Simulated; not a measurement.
# CHBF4O: one molecule under many settings

How do the results and run time of CHBF4O respond when the settings are drawn wide?

Program: an electronic-structure code, Gaussian basis. Level of theory: the settings change from run to run. These are calculated values, not measurements.

**1. The geometry**

The structure was relaxed beforehand with PBE0-D4 in a triple-zeta def2 set.

SMILES `FBOC(F)(F)F`, 8 atoms, charge 0, spin multiplicity 1.

Atoms are counted from 1 here; the program's logs count them from 0.

Bond lengths: F1–B2 1.311 Å, B2–O3 1.369 Å, B2–H8 1.189 Å, O3–C4 1.351 Å, C4–F5 1.320 Å, C4–F6 1.332 Å, C4–F7 1.332 Å. Angles: F1–B2–O3 115.5°, F1–B2–H8 121.4°, O3–B2–H8 123.1°, B2–O3–C4 121.9°, O3–C4–F5 108.7°, O3–C4–F6 111.6°, O3–C4–F7 111.6°, F5–C4–F6 108.5°, F5–C4–F7 108.5°, F6–C4–F7 107.8°.

**2. wB97X/STO-3G**

Options: charge +1, multiplicity 2, coordinates scaled by 1.25, finite nuclei.

File in.yaml:

```yaml
crystal:
  periodic: [false, false, false]
  atoms:
    - {symbol: F, position_ang: [-1.125790, -2.756880, -1.151790]}
    - {symbol: B, position_ang: [-0.198675, -1.639132, -0.392186]}
    - {symbol: O, position_ang: [-0.753608, -0.024404, -0.499450]}
    - {symbol: C, position_ang: [0.077696, 1.255729, 0.223912]}
    - {symbol: F, position_ang: [-0.737634, 2.657312, -0.082336]}
    - {symbol: F, position_ang: [0.190715, 1.059646, 1.873639]}
    - {symbol: F, position_ang: [1.623608, 1.401296, -0.377593]}
    - {symbol: H, position_ang: [1.038813, -2.025068, 0.336056]}
basis:
  gaussian: {orbitals: STO-3G, nuclear_model: gaussian}
total_charge: 1
magnetization: {spin_polarized: true, initial_magnetization: 1}
hamiltonian: {xc: {name: wB97X}}
output: {forces: true}
```

Command:

```console
dft run in.yaml --threads 4 --pin off --events-out ev --progress --plain --max-ram 10444MiB
```

Output, cut to the lines that bear on the results:

```text
Functional definition: wB97X
  name "wB97X"
  cite "Chai & Head-Gordon, J. Chem. Phys. 128, 084106 (2008) doi:10.1063/1.2834918"
  cite "Becke, J. Chem. Phys. 107, 8554 (1997) doi:10.1063/1.475007"
[...]
  # The coefficients of nought are those of the uniform gas.
[...]
      + exact_x_lr(omega)
[...]
      + integral(e_c_pw_opposite_spin*poly(b97_u_opposite, 1, cos1, cos2, cos3, cos4))
509 factors; integrals over basis functions are off by at most 4.9e-5 eV
135 factors; integrals over basis functions are off by at most 1.8e-6 eV
[...]
mean field -14420.98146601 eV, -529.9612939836 hartree, gradient 2.1e-5 eV, S^2 0.770813; 4 other end points of the search recorded, 0 dependent functions left out
[...]
reference -14420.98145331 eV, -529.9612935169 hartree; 28, 27 occupied and 8, 9 virtual orbitals, 509 factors
Total energy: -14420.98145331 eV, -529.9612935169 hartree
Atom 0 at    -1.125790    -2.756880    -1.151790 Å, force     4.921749     6.799435     4.164168 eV/Å
Atom 1 at    -0.198675    -1.639132    -0.392186 Å, force    -1.004891    -5.435077    -1.465828 eV/Å
Atom 2 at    -0.753608    -0.024404    -0.499450 Å, force     1.725684    -0.541567     1.015148 eV/Å
Atom 3 at     0.077696     1.255729     0.223912 Å, force     3.053985     4.886244     2.684859 eV/Å
Atom 4 at    -0.737634     2.657312    -0.082336 Å, force     3.567850    -6.849642     1.231439 eV/Å
Atom 5 at     0.190715     1.059646     1.873639 Å, force    -0.729109     0.493983    -7.597988 eV/Å
Atom 6 at     1.623608     1.401296    -0.377593 Å, force    -7.154856    -1.038083     2.497529 eV/Å
Atom 7 at     1.038813    -2.025068     0.336056 Å, force    -4.380413     1.684706    -2.529329 eV/Å
Dipole moment:    -0.016677    -0.627154    -0.105979 e Å
```

Run time: 2.8 s. Hardware: 4 threads of Intel Xeon Platinum 8488C, shared host; peak memory 0.26 GiB.

Largest force 9.370 eV/Å, ⟨S²⟩ 0.771.

**3. B3LYP/cc-pVDZ**

Set apart from the defaults: atoms shaken by 0.03 Å, D3(BJ) with three-body dispersion, the search for lower states set to full.

File in.yaml:

```yaml
crystal:
  periodic: [false, false, false]
  atoms:
    - {symbol: F, position_ang: [-0.900603, -2.238821, -0.902086]}
    - {symbol: B, position_ang: [-0.172058, -1.319208, -0.300795]}
    - {symbol: O, position_ang: [-0.571501, -0.003331, -0.342929]}
    - {symbol: C, position_ang: [0.111176, 0.987379, 0.134569]}
    - {symbol: F, position_ang: [-0.558297, 2.138546, -0.065860]}
    - {symbol: F, position_ang: [0.158216, 0.812240, 1.493781]}
    - {symbol: F, position_ang: [1.340880, 1.103312, -0.347661]}
    - {symbol: H, position_ang: [0.816965, -1.631131, 0.322480]}
basis:
  gaussian: {orbitals: cc-pVDZ}
hamiltonian: {xc: {name: B3LYP}, dispersion: d3bjatm}
scf: {lower_state_search: full}
```

The command is unchanged.

Output, cut to the lines that bear on the results:

```text
Functional definition: B3LYP
  name "B3LYP"
  cite "Stephens, Devlin, Chabalowski & Frisch, J. Phys. Chem. 98, 11623 (1994) doi:10.1021/j100096a001"
  cite "Becke, Phys. Rev. A 38, 3098 (1988) doi:10.1103/PhysRevA.38.3098"
  cite "Lee, Yang & Parr, Phys. Rev. B 37, 785 (1988) doi:10.1103/PhysRevB.37.785"
  cite "Vosko, Wilk & Nusair, Can. J. Phys. 58, 1200 (1980) doi:10.1139/p80-159"
[...]
1071 factors; their error is unknown
[...]
mean field -14647.46983672 eV, -538.2845880876 hartree, gradient 8.1e-5 eV, S^2 0.000000; 0 other end points of the search recorded, 0 dependent functions left out
reference -14647.47001440 eV, -538.2845946175 hartree; 28, 28 occupied and 75, 75 virtual orbitals, 1071 factors
Total energy: -14647.66990788 eV, -538.2919405672 hartree
```

It took 0.7 s on 4 threads of Intel Xeon Platinum 8488C, shared host.

**4. B2GP-PLYP/6-31++G****

This run has multiplicity 3, density fitting with def2-universal-jkfit, a point charge of -1.00 e beside it.

File in.yaml:

```yaml
crystal:
  periodic: [false, false, false]
  atoms:
    - {symbol: F, position_ang: [-0.900632, -2.205504, -0.921432]}
    - {symbol: B, position_ang: [-0.158940, -1.311306, -0.313749]}
    - {symbol: O, position_ang: [-0.602887, -0.019523, -0.399560]}
    - {symbol: C, position_ang: [0.062157, 1.004583, 0.179130]}
    - {symbol: F, position_ang: [-0.590107, 2.125850, -0.065869]}
    - {symbol: F, position_ang: [0.152572, 0.847717, 1.498911]}
    - {symbol: F, position_ang: [1.298887, 1.121037, -0.302075]}
    - {symbol: H, position_ang: [0.831050, -1.620054, 0.268845]}
basis:
  gaussian: {orbitals: "6-31++G**", fitting: {mean_field: def2-universal-jkfit}, point_charges: [{charge: -1.00, position_ang: [6.188, -0.560, -0.415]}]}
magnetization: {spin_polarized: true, initial_magnetization: 2}
hamiltonian: {xc: {name: B2GP-PLYP}}
```

Same command.

Output, cut to the lines that bear on the results:

```text
Functional definition: B2GP-PLYP
  name "B2GP-PLYP"
  cite "Karton, Tarnopolsky, Lamère, Schatz & Martin, J. Phys. Chem. A 112, 12868 (2008) doi:10.1021/jp801805p"
  cite "Becke, Phys. Rev. A 38, 3098 (1988) doi:10.1103/PhysRevA.38.3098"
  cite "Lee, Yang & Parr, Phys. Rev. B 37, 785 (1988) doi:10.1103/PhysRevB.37.785"
[...]
553 factors; integrals over basis functions are off by at most 2.3e-1 eV
[...]
mean field -14612.64420785 eV, -537.0047698323 hartree, gradient 5.2e-6 eV, S^2 2.007554; 2 other end points of the search recorded, 0 dependent functions left out
7 core orbitals not correlated: weight in the atoms' cores, before any rotation towards them, 1.000 or more for the frozen orbitals, at most 0.000 for the correlated occupied ones
reference -14612.64435267 eV, -537.0047751544 hartree; 22, 20 occupied and 110, 112 virtual orbitals, 553 factors
second order -33.89182003 eV of doubles, -0.00000000 eV of singles
Total energy: -14624.84540788 eV, -537.4531556632 hartree
```

Run time: 3.1 s. Hardware: 4 threads of Intel Xeon Platinum 8488C, shared host; peak memory 0.31 GiB.

⟨S²⟩ 2.008.

**5. SPW92/6-31G**

This run has unrestricted orbitals, a point charge of -1.00 e beside it.

in.yaml, as its differences from that of step 4:

```diff
@@ -12,4 +12,5 @@
 basis:
-  gaussian: {orbitals: "6-31++G**", fitting: {mean_field: def2-universal-jkfit}, point_charges: [{charge: -1.00, position_ang: [6.188, -0.560, -0.415]}]}
-magnetization: {spin_polarized: true, initial_magnetization: 2}
-hamiltonian: {xc: {name: B2GP-PLYP}}
+  gaussian: {orbitals: 6-31G, point_charges: [{charge: -1.00, position_ang: [4.115, 0.240, -0.309]}]}
+magnetization: {spin_polarized: true, initial_magnetization: 0}
+hamiltonian: {xc: {name: SPW92}}
+output: {forces: true}
```

Launched as before.

Output, cut to the lines that bear on the results:

```text
Functional definition: SPW92
  name "SPW92"
  cite "Dirac, Proc. Camb. Phil. Soc. 26, 376 (1930) doi:10.1017/S0305004100016108"
  cite "Slater, Phys. Rev. 81, 385 (1951) doi:10.1103/PhysRev.81.385"
  cite "Perdew & Wang, Phys. Rev. B 45, 13244 (1992) doi:10.1103/PhysRevB.45.13244"
[...]
852 factors; their error is unknown
[...]
mean field -14542.61866320 eV, -534.4313785315 hartree, gradient 6.3e-5 eV, S^2 0.000000; 0 other end points of the search recorded, 0 dependent functions left out
[...]
reference -14542.61867941 eV, -534.4313791272 hartree; 28, 28 occupied and 37, 37 virtual orbitals, 852 factors
Total energy: -14542.61867941 eV, -534.4313791272 hartree
Atom 0 at    -0.900632    -2.205504    -0.921432 Å, force    -1.115244    -1.290976    -0.872817 eV/Å
Atom 1 at    -0.158940    -1.311306    -0.313749 Å, force     1.208404     0.636042     0.687555 eV/Å
Atom 2 at    -0.602887    -0.019523    -0.399560 Å, force    -0.852794    -0.593127    -0.378572 eV/Å
Atom 3 at     0.062157     1.004583     0.179130 Å, force     1.042407    -0.542852    -0.785752 eV/Å
Atom 4 at    -0.590107     2.125850    -0.065869 Å, force    -1.545899     2.145332    -0.435301 eV/Å
Atom 5 at     0.152572     0.847717     1.498911 Å, force    -0.146369    -0.385583     2.352553 eV/Å
Atom 6 at     1.298887     1.121037    -0.302075 Å, force     1.410839     0.056720    -0.660203 eV/Å
Atom 7 at     0.831050    -1.620054     0.268845 Å, force     0.090390     0.026645     0.094526 eV/Å
Dipole moment:     0.333641    -0.113004     0.064147 e Å
```

It took 0.4 s on 4 threads of Intel Xeon Platinum 8488C, shared host.

Largest force 2.680 eV/Å, dipole 1.72 D, ⟨S²⟩ 0.000.

**6. LC-wPBE/STO-3G**

Options: a grid of angular degree 47, finite nuclei, high accuracy, the search for lower states set to off.

in.yaml, as its differences from that of step 5:

```diff
@@ -12,5 +12,5 @@
 basis:
-  gaussian: {orbitals: 6-31G, point_charges: [{charge: -1.00, position_ang: [4.115, 0.240, -0.309]}]}
-magnetization: {spin_polarized: true, initial_magnetization: 0}
-hamiltonian: {xc: {name: SPW92}}
-output: {forces: true}
+  gaussian: {orbitals: STO-3G, final_grid: {core_spheres: 20, valence_spheres: 16, degree: 47}, nuclear_model: gaussian}
+hamiltonian: {xc: {name: LC-wPBE}}
+accuracy: high
+scf: {lower_state_search: off}
```

Same command.

Output, cut to the lines that bear on the results:

```text
Functional definition: LC-wPBE
  name "LC-wPBE"
  cite "Vydrov & Scuseria, J. Chem. Phys. 125, 234109 (2006) doi:10.1063/1.2409292"
  cite "Heyd & Scuseria, J. Chem. Phys. 120, 7274 (2004) doi:10.1063/1.1668634"
  cite "Ernzerhof & Perdew, J. Chem. Phys. 109, 3313 (1998) doi:10.1063/1.476928"
  cite "Perdew, Burke & Ernzerhof, Phys. Rev. Lett. 77, 3865 (1996) doi:10.1103/PhysRevLett.77.3865"
  parent pbe
[...]
775 factors; integrals over basis functions are off by at most 3.4e-8 eV
324 factors; integrals over basis functions are off by at most 7.4e-10 eV
[...]
mean field -14430.43244559 eV, -530.3086110770 hartree, gradient 4.6e-8 eV, S^2 0.000000; 0 other end points of the search recorded, 0 dependent functions left out
reference -14430.43244559 eV, -530.3086110770 hartree; 28, 28 occupied and 8, 8 virtual orbitals, 775 factors
Total energy: -14430.43244559 eV, -530.3086110770 hartree
Checks for a lower state left out: stability, starts, cluster_reference, orbital_swaps, neighbouring_geometries, increment
```

Run time: 0.5 s. Hardware: 4 threads of Intel Xeon Platinum 8488C, shared host.

**7. RPBE/6-31G***

This run has atoms shaken by 0.08 Å.

File in.yaml:

```yaml
crystal:
  periodic: [false, false, false]
  atoms:
    - {symbol: F, position_ang: [-0.918039, -2.276605, -0.929904]}
    - {symbol: B, position_ang: [-0.149576, -1.454729, -0.227080]}
    - {symbol: O, position_ang: [-0.599304, -0.150404, -0.495822]}
    - {symbol: C, position_ang: [0.068235, 1.117759, 0.295131]}
    - {symbol: F, position_ang: [-0.468425, 2.162561, -0.017120]}
    - {symbol: F, position_ang: [0.294134, 1.029694, 1.404610]}
    - {symbol: F, position_ang: [1.176663, 1.190148, -0.237616]}
    - {symbol: H, position_ang: [0.884085, -1.462571, 0.249894]}
basis:
  gaussian: {orbitals: "6-31G*"}
hamiltonian: {xc: {name: RPBE}}
```

Launched as before.

Output:

```text
Functional definition: RPBE
  name "RPBE"
  cite "Hammer, Hansen & Nørskov, Phys. Rev. B 59, 7413 (1999) doi:10.1103/PhysRevB.59.7413"
  cite "Perdew, Burke & Ernzerhof, Phys. Rev. Lett. 77, 3865 (1996) doi:10.1103/PhysRevLett.77.3865"
  parameter kappa = 0.804
  parameter beta = 0.06672455060314922
  exchange = rpbe_x(kappa = kappa, mu = beta*pi^2/3)
  correlation = pbe_c(beta = beta)
991 factors; their error is unknown
mean field evaluation 1: about -14635.2698 eV, gradient 6.1e1 eV
mean field evaluation 2: about -14608.5860 eV, gradient 1.3e2 eV
mean field evaluation 4: about -14641.1295 eV, gradient 7.6e0 eV
mean field evaluation 8: about -14641.2117 eV, gradient 2.1e-1 eV
mean field evaluation 16: about -14641.1385 eV, gradient 2.4e-4 eV
mean field -14641.13848715 eV, -538.0519152828 hartree, gradient 4.1e-5 eV, S^2 0.000000; 0 other end points of the search recorded, 0 dependent functions left out
reference -14641.13850406 eV, -538.0519159042 hartree; 28, 28 occupied and 79, 79 virtual orbitals, 991 factors
Total energy: -14641.13850406 eV, -538.0519159042 hartree
```

Wall time 0.6 s (4 threads of Intel Xeon Platinum 8488C, shared host).

**8. B97M-V/cc-pVDZ**

File in.yaml:

```yaml
crystal:
  periodic: [false, false, false]
  atoms:
    - {symbol: F, position_ang: [-0.900632, -2.205504, -0.921432]}
    - {symbol: B, position_ang: [-0.158940, -1.311306, -0.313749]}
    - {symbol: O, position_ang: [-0.602887, -0.019523, -0.399560]}
    - {symbol: C, position_ang: [0.062157, 1.004583, 0.179130]}
    - {symbol: F, position_ang: [-0.590107, 2.125850, -0.065869]}
    - {symbol: F, position_ang: [0.152572, 0.847717, 1.498911]}
    - {symbol: F, position_ang: [1.298887, 1.121037, -0.302075]}
    - {symbol: H, position_ang: [0.831050, -1.620054, 0.268845]}
basis:
  gaussian: {orbitals: cc-pVDZ}
hamiltonian: {xc: {name: B97M-V}}
```

The command is unchanged.

Output, cut to the lines that bear on the results:

```text
Functional definition: B97M-V
  name "B97M-V"
  cite "Mardirossian & Head-Gordon, J. Chem. Phys. 142, 074111 (2015) doi:10.1063/1.4907719"
  cite "Becke, J. Chem. Phys. 107, 8554 (1997) doi:10.1063/1.475007"
  cite "Vydrov & Van Voorhis, J. Chem. Phys. 133, 244103 (2010) doi:10.1063/1.3521275"
  # Of w^i u^j: cxij and so on, Table III.
[...]
  gx(w, u) = cx00 + cx01*u + cx02*u^2 + (cx10 + cx11*u)*w
  gss(w, u) = css00 + css02*u^2 + css10*w + (css32*w^3 + css42*w^4)*u^2
  gos(w, u) = cos00 + cos01*u + cos03*u^3 + cos10*w + cos32*w^3*u^2
[...]
      + integral(e_c_pw_mod_opposite_spin*gos(b97_w_opposite, b97_u_opposite)) + vv10(b, c)
1071 factors; their error is unknown
[...]
mean field -14643.66472023 eV, -538.1447526360 hartree, gradient 1.9e-5 eV, S^2 0.000000; 0 other end points of the search recorded, 0 dependent functions left out
reference -14643.66475555 eV, -538.1447539341 hartree; 28, 28 occupied and 75, 75 virtual orbitals, 1071 factors
Total energy: -14643.66475555 eV, -538.1447539341 hartree
```

It took 1.9 s on 4 threads of Intel Xeon Platinum 8488C, shared host.

**9. CAM-B3LYP/cc-pVTZ**

This run has a grid of angular degree 11, D4 dispersion, the search for lower states set to off.

in.yaml, as its differences from that of step 8:

```diff
@@ -12,3 +12,5 @@
 basis:
-  gaussian: {orbitals: cc-pVDZ}
-hamiltonian: {xc: {name: B97M-V}}
+  gaussian: {orbitals: cc-pVTZ, final_grid: {core_spheres: 5, valence_spheres: 4, degree: 11}}
+hamiltonian: {xc: {name: CAM-B3LYP}, dispersion: d4}
+scf: {lower_state_search: off}
+output: {forces: true}
```

Launched as before.

Output, cut to the lines that bear on the results:

```text
Functional definition: CAM-B3LYP
  name "CAM-B3LYP"
  cite "Yanai, Tew & Handy, Chem. Phys. Lett. 393, 51 (2004) doi:10.1016/j.cplett.2004.06.011"
  cite "Iikura, Tsuneda, Yanai & Hirao, J. Chem. Phys. 115, 3540 (2001) doi:10.1063/1.1383587"
  cite "Becke, Phys. Rev. A 38, 3098 (1988) doi:10.1103/PhysRevA.38.3098"
  cite "Lee, Yang & Parr, Phys. Rev. B 37, 785 (1988) doi:10.1103/PhysRevB.37.785"
  cite "Vosko, Wilk & Nusair, Can. J. Phys. 58, 1200 (1980) doi:10.1139/p80-159"
[...]
  # Exact exchange under (alpha + beta erf(omega r))/r, Becke's under what is left of 1/r.
[...]
1187 factors; their error is unknown
246 factors; integrals over basis functions are off by at most 1.1e-5 eV
[...]
mean field -14649.07689225 eV, -538.3436462891 hartree, gradient 3.0e-6 eV, S^2 0.000000; 0 other end points of the search recorded, 0 dependent functions left out
[...]
Total energy: -14649.18928037 eV, -538.3477764765 hartree
Atom 0 at    -0.900632    -2.205504    -0.921432 Å, force     0.049090     0.068461     0.041637 eV/Å
Atom 1 at    -0.158940    -1.311306    -0.313749 Å, force     0.044232     0.026319     0.032242 eV/Å
Atom 2 at    -0.602887    -0.019523    -0.399560 Å, force     0.030156    -0.208433    -0.012761 eV/Å
Atom 3 at     0.062157     1.004583     0.179130 Å, force    -0.094991     0.071568    -0.049796 eV/Å
Atom 4 at    -0.590107     2.125850    -0.065869 Å, force    -0.000992     0.039290     0.005561 eV/Å
Atom 5 at     0.152572     0.847717     1.498911 Å, force     0.005496     0.015009     0.104626 eV/Å
Atom 6 at     1.298887     1.121037    -0.302075 Å, force     0.093520     0.035987    -0.033796 eV/Å
Atom 7 at     0.831050    -1.620054     0.268845 Å, force    -0.126511    -0.048202    -0.087713 eV/Å
Dipole moment:     0.118847    -0.111221     0.058649 e Å
Checks for a lower state left out: stability, starts, cluster_reference, orbital_swaps, neighbouring_geometries, increment
```

Run time: 1.9 s. Hardware: 4 threads of Intel Xeon Platinum 8488C, shared host; peak memory 0.61 GiB.

Largest force 0.211 eV/Å, dipole 0.83 D.

**10. BHLYP/def2-TZVP**

Options: density fitting with def2-universal-jkfit, a point charge of 1.00 e beside it, D4 dispersion.

in.yaml, as its differences from that of step 9:

```diff
@@ -12,5 +12,3 @@
 basis:
-  gaussian: {orbitals: cc-pVTZ, final_grid: {core_spheres: 5, valence_spheres: 4, degree: 11}}
-hamiltonian: {xc: {name: CAM-B3LYP}, dispersion: d4}
-scf: {lower_state_search: off}
-output: {forces: true}
+  gaussian: {orbitals: def2-TZVP, fitting: {mean_field: def2-universal-jkfit}, point_charges: [{charge: 1.00, position_ang: [4.529, 0.832, 0.782]}]}
+hamiltonian: {xc: {name: BHLYP}, dispersion: d4}
```

Launched as before.

Output:

```text
Functional definition: BHLYP
  name "BHLYP"
  cite "Becke, J. Chem. Phys. 98, 1372 (1993) doi:10.1063/1.464304"
  cite "Becke, Phys. Rev. A 38, 3098 (1988) doi:10.1103/PhysRevA.38.3098"
  cite "Lee, Yang & Parr, Phys. Rev. B 37, 785 (1988) doi:10.1103/PhysRevB.37.785"
  parameter a = 0.5
  exchange = (1 - a)*b88_x + a*exact_x
  correlation = lyp_c
553 factors; integrals over basis functions are off by at most 1.6e0 eV
mean field evaluation 1: about -14643.1141 eV, gradient 5.9e1 eV
mean field evaluation 2: about -14642.5790 eV, gradient 6.4e1 eV
mean field evaluation 4: about -14647.9485 eV, gradient 1.4e0 eV
mean field evaluation 8: about -14647.9518 eV, gradient 1.6e-2 eV
mean field -14647.95179829 eV, -538.3022998489 hartree, gradient 4.4e-5 eV, S^2 0.000000; 0 other end points of the search recorded, 0 dependent functions left out
reference -14647.95193896 eV, -538.3023050183 hartree; 28, 28 occupied and 195, 195 virtual orbitals, 553 factors
Total energy: -14648.09953897 eV, -538.3077292187 hartree
```

Run time: 1.2 s. Hardware: 4 threads of Intel Xeon Platinum 8488C, shared host; peak memory 0.34 GiB.

**11. The runs in one table**

```
              level  charge  multiplicity               geometry  functions  energy (eV)   time
       wB97X/STO-3G       1             2                 scaled         36   -14420.981  2.8 s
      B3LYP/cc-pVDZ       0             1                 shaken        103   -14647.670  0.7 s
B2GP-PLYP/6-31++G**       0             3  relaxed, point charge        139   -14624.845  3.1 s
        SPW92/6-31G       0             1  relaxed, point charge         65   -14542.619  0.4 s
     LC-wPBE/STO-3G       0             1                relaxed         36   -14430.432  0.5 s
        RPBE/6-31G*       0             1                 shaken        107   -14641.139  0.6 s
     B97M-V/cc-pVDZ       0             1                relaxed        103   -14643.665  1.9 s
  CAM-B3LYP/cc-pVTZ       0             1                relaxed        224   -14649.189  1.9 s
    BHLYP/def2-TZVP       0             1  relaxed, point charge        223   -14648.100  1.2 s
```

**12. What came out**

| quantity | value |
| --- | --- |
| runs | 9 |
| quickest | SPW92/6-31G, 0.4 s |
| slowest | B2GP-PLYP/6-31++G**, 3.1 s |
| spread of total energies, same state and geometry | 218.8 eV |

**Reading.** B2GP-PLYP/6-31++G** took 8 times as long as SPW92/6-31G. The jobs differ in tasks and options as well as level. Total energies at one charge and spin differ by 219 eV between levels, so only differences within one level mean anything. At the PBE0-D4/def2-TZVP geometry and in the same state, runs without warnings or point charges leave forces up to 0.21 eV/Å (CAM-B3LYP/cc-pVTZ).
